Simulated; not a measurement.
# CH6AlBO: reading failed and doubtful runs

3 inputs were typed for CH6AlBO. Each is run as it stands; the log then has to tell whether the result can be used.

Program: an electronic-structure code, Gaussian basis. Level of theory: the settings change from run to run. These are calculated values, not measurements.

## 1. The molecule

The geometry comes from an earlier relaxation with PBE0-D4 in a triple-zeta def2 set; it is a stationary point, not always the lowest conformer.

SMILES `OB[CH2][AlH2]`, 10 atoms, charge 0, spin multiplicity 1.

Atoms are counted from 1 here; the program's logs count them from 0.

Bond lengths: O1–B2 1.366 Å, O1–H5 0.959 Å, B2–C3 1.538 Å, B2–H6 1.206 Å, C3–Al4 1.960 Å, C3–H7 1.096 Å, C3–H8 1.094 Å, Al4–H9 1.587 Å, Al4–H10 1.588 Å. Angles: B2–O1–H5 112.9°, O1–B2–C3 119.2°, O1–B2–H6 118.6°, C3–B2–H6 122.1°, B2–C3–Al4 109.3°, B2–C3–H7 111.3°, B2–C3–H8 113.3°, Al4–C3–H7 104.9°, Al4–C3–H8 106.6°, H7–C3–H8 110.9°, C3–Al4–H9 120.1°, C3–Al4–H10 120.1°, H9–Al4–H10 119.7°.

## 2. Input 1

in.yaml

```yaml
crystal:
  periodic: [false, false, false]
  atoms:
    - {symbol: O, position_ang: [-1.379676, 1.153663, -0.951350]}
    - {symbol: B, position_ang: [-0.083188, 1.003836, -0.548225]}
    - {symbol: C, position_ang: [0.542956, -0.401130, -0.539222]}
    - {symbol: Al, position_ang: [0.221572, -1.242044, 1.201983]}
    - {symbol: H, position_ang: [-1.683941, 2.061732, -0.899222]}
    - {symbol: H, position_ang: [0.515898, 1.974301, -0.155009]}
    - {symbol: H, position_ang: [1.633810, -0.351584, -0.631124]}
    - {symbol: H, position_ang: [0.116948, -1.069717, -1.292841]}
    - {symbol: H, position_ang: [-0.729490, -2.507828, 1.312515]}
    - {symbol: H, position_ang: [0.928309, -0.672327, 2.505494]}
basis:
  gaussian: {orbitals: def2-SVPD, final_grid: {core_spheres: 1, valence_spheres: 1, degree: 3}}
hamiltonian: {xc: {name: PBE}}
accuracy: high
scf: {lower_state_search: light}
output: {forces: true}
```

Launch:

```console
$ dft run in.yaml --threads 2 --pin off --events-out ev --progress --plain --max-ram 4352MiB
```

Output, shortened:

```text
Functional definition: PBE
  name "PBE"
  cite "Perdew, Burke & Ernzerhof, Phys. Rev. Lett. 77, 3865 (1996) doi:10.1103/PhysRevLett.77.3865"
  parent pbe
[...]
2729 factors; integrals over basis functions are off by at most 3.7e-9 eV
[...]
mean field -10459.89922277 eV, -384.3942064624 hartree, gradient 1.5e-8 eV, S^2 0.000000; 6 other end points of the search recorded, 0 dependent functions left out
[...]
reference -10459.89922290 eV, -384.3942064673 hartree; 19, 19 occupied and 116, 116 virtual orbitals, 2729 factors
Total energy: -10459.89922290 eV, -384.3942064673 hartree
Atom 0 at    -1.379676     1.153663    -0.951350 Å, force    46.386038    58.675550    72.999862 eV/Å
Atom 1 at    -0.083188     1.003836    -0.548225 Å, force  -110.346462   -12.800016  -101.960664 eV/Å
Atom 2 at     0.542956    -0.401130    -0.539222 Å, force    96.150731   -35.252106    66.174524 eV/Å
Atom 3 at     0.221572    -1.242044     1.201983 Å, force     5.978247     1.455186    -8.126365 eV/Å
Atom 4 at    -1.683941     2.061732    -0.899222 Å, force   -11.134931    -5.943672   -31.363896 eV/Å
Atom 5 at     0.515898     1.974301    -0.155009 Å, force     4.218272     4.264028    22.160130 eV/Å
Atom 6 at     1.633810    -0.351584    -0.631124 Å, force   -23.551633    -4.370504    -4.559549 eV/Å
Atom 7 at     0.116948    -1.069717    -1.292841 Å, force    -3.031427     0.067470     1.450043 eV/Å
Atom 8 at    -0.729490    -2.507828     1.312515 Å, force    -4.983258    -3.148190    -6.516341 eV/Å
Atom 9 at     0.928309    -0.672327     2.505494 Å, force     0.314423    -2.947745   -10.257743 eV/Å
Dipole moment:     1.348422    -2.236844     1.253502 e Å
```

Wall time 12 s (2 threads of Arm Neoverse V1, shared host); peak memory 0.44 GiB.

What is wrong: It ended without an error, which proves nothing about the input. The integration grid is far too coarse. Its energy carries the error of the grid. Cure: drop final_grid and take the default grid.

## 3. Input 2

in.yaml

```yaml
crystal:
  periodic: [false, false, false]
  atoms:
    - {symbol: O, position_ang: [-1.345562, 1.081219, -0.946770]}
    - {symbol: B, position_ang: [0.098584, 1.152073, -0.502686]}
    - {symbol: C, position_ang: [0.680197, -0.560643, -0.651596]}
    - {symbol: Al, position_ang: [0.315634, -1.134077, 1.218579]}
    - {symbol: H, position_ang: [-1.801030, 2.073974, -0.903812]}
    - {symbol: H, position_ang: [0.389998, 1.971821, -0.057783]}
    - {symbol: H, position_ang: [1.637440, -0.395483, -0.771759]}
    - {symbol: H, position_ang: [0.088179, -1.089793, -1.339632]}
    - {symbol: H, position_ang: [-0.662705, -2.570116, 1.179091]}
    - {symbol: H, position_ang: [0.748966, -0.715231, 2.375696]}
basis:
  gaussian: {orbitals: aug-cc-pVTZ, final_grid: {core_spheres: 20, valence_spheres: 16, degree: 47}}
total_charge: 1
magnetization: {spin_polarized: true, initial_magnetization: 1}
hamiltonian: {xc: {name: HF}}
correlation: {method: mp2, frozen_orbitals: {O: 0}}
scf: {lower_state_search: off}
output: {forces: true}
```

Launched as before.

Output:

```text
Functional definition: HF
  name "HF"
  cite "Fock, Z. Phys. 61, 126 (1930) doi:10.1007/BF01340294"
  parent pbe
  exchange = exact_x
  correlation = 0
these checks for a lower state are left out or cut short: starts, cluster_reference, orbital_swaps, neighbouring_geometries, increment
Error: "frozen_orbitals" has no count for B
```

Run time: 0.05 s. Hardware: 2 threads of Arm Neoverse V1, shared host.

**Diagnosis.** The program refused the input. Frozen orbitals are typed for one element alone, and the program wants a count for each. It also asks for charge 1 and multiplicity 2, another species or state than the molecule above. Its coordinates are also moved off the relaxed structure. Fix: leave frozen_orbitals out, or give every element a count that its core really has, and set charge and spin to those of the species named.

## 4. Input 3

in.yaml

```yaml
crystal:
  periodic: [false, false, false]
  atoms:
    - {symbol: O, position_ang: [-1.403984, 1.023337, -0.893433]}
    - {symbol: B, position_ang: [-0.063387, 0.990089, -0.896903]}
    - {symbol: C, position_ang: [0.314765, -0.480390, -0.657211]}
    - {symbol: Al, position_ang: [0.200800, -1.308099, 1.182760]}
    - {symbol: H, position_ang: [-1.535957, 2.207698, -0.703431]}
    - {symbol: H, position_ang: [0.501598, 1.940228, -0.196174]}
    - {symbol: H, position_ang: [1.424366, -0.263910, -0.777309]}
    - {symbol: H, position_ang: [0.438683, -1.217667, -1.359333]}
    - {symbol: H, position_ang: [-0.885666, -2.435416, 1.555210]}
    - {symbol: H, position_ang: [0.852809, -0.620167, 2.686297]}
basis:
  gaussian: {orbitals: aug-pcseg-2}
total_charge: -2
hamiltonian: {xc: {name: HF}}
accuracy: high
```

Launched as before.

Output:

```text
Functional definition: HF
  name "HF"
  cite "Fock, Z. Phys. 61, 126 (1930) doi:10.1007/BF01340294"
  parent pbe
  exchange = exact_x
  correlation = 0
5030 factors; integrals over basis functions are off by at most 3.6e-9 eV
mean field evaluation 1: about -10405.3039 eV, gradient 3.8e1 eV
mean field evaluation 2: about -10405.7933 eV, gradient 3.8e1 eV
mean field evaluation 4: about -10411.9414 eV, gradient 9.9e0 eV
mean field evaluation 8: about -10412.9018 eV, gradient 4.5e-1 eV
mean field evaluation 16: about -10413.1785 eV, gradient 1.5e-1 eV
mean field evaluation 32: about -10413.2069 eV, gradient 4.0e-2 eV
Error: SIGTERM received: run cancelled behind 37 evaluations of the mean field
```

It took 92 s on 2 threads of Arm Neoverse V1, shared host.

**Diagnosis.** The run hit its time limit. The charge is far from anything that the molecule holds. Its coordinates are also moved off the relaxed structure. It asks for charge -2; the species has 0. Fix: type the charge that the molecule really has.

## 5. How the tries ended

```tsv
input	level	ended	cause	time
1	PBE/def2-SVPD	converged	the integration grid is far too coarse	12 s
2	MP2/aug-cc-pVTZ	refused	frozen orbitals are typed for one element alone, and the program wants a count for each	0.05 s
3	HF/aug-pcseg-2	timeout	the charge is far from anything that the molecule holds	92 s
```

1 converged, 1 refused, 1 timeout. A refusal costs next to no computing time. The dangerous case is the input that converges on a wrong geometry, charge, spin, basis or grid: often only a look at the input shows it.
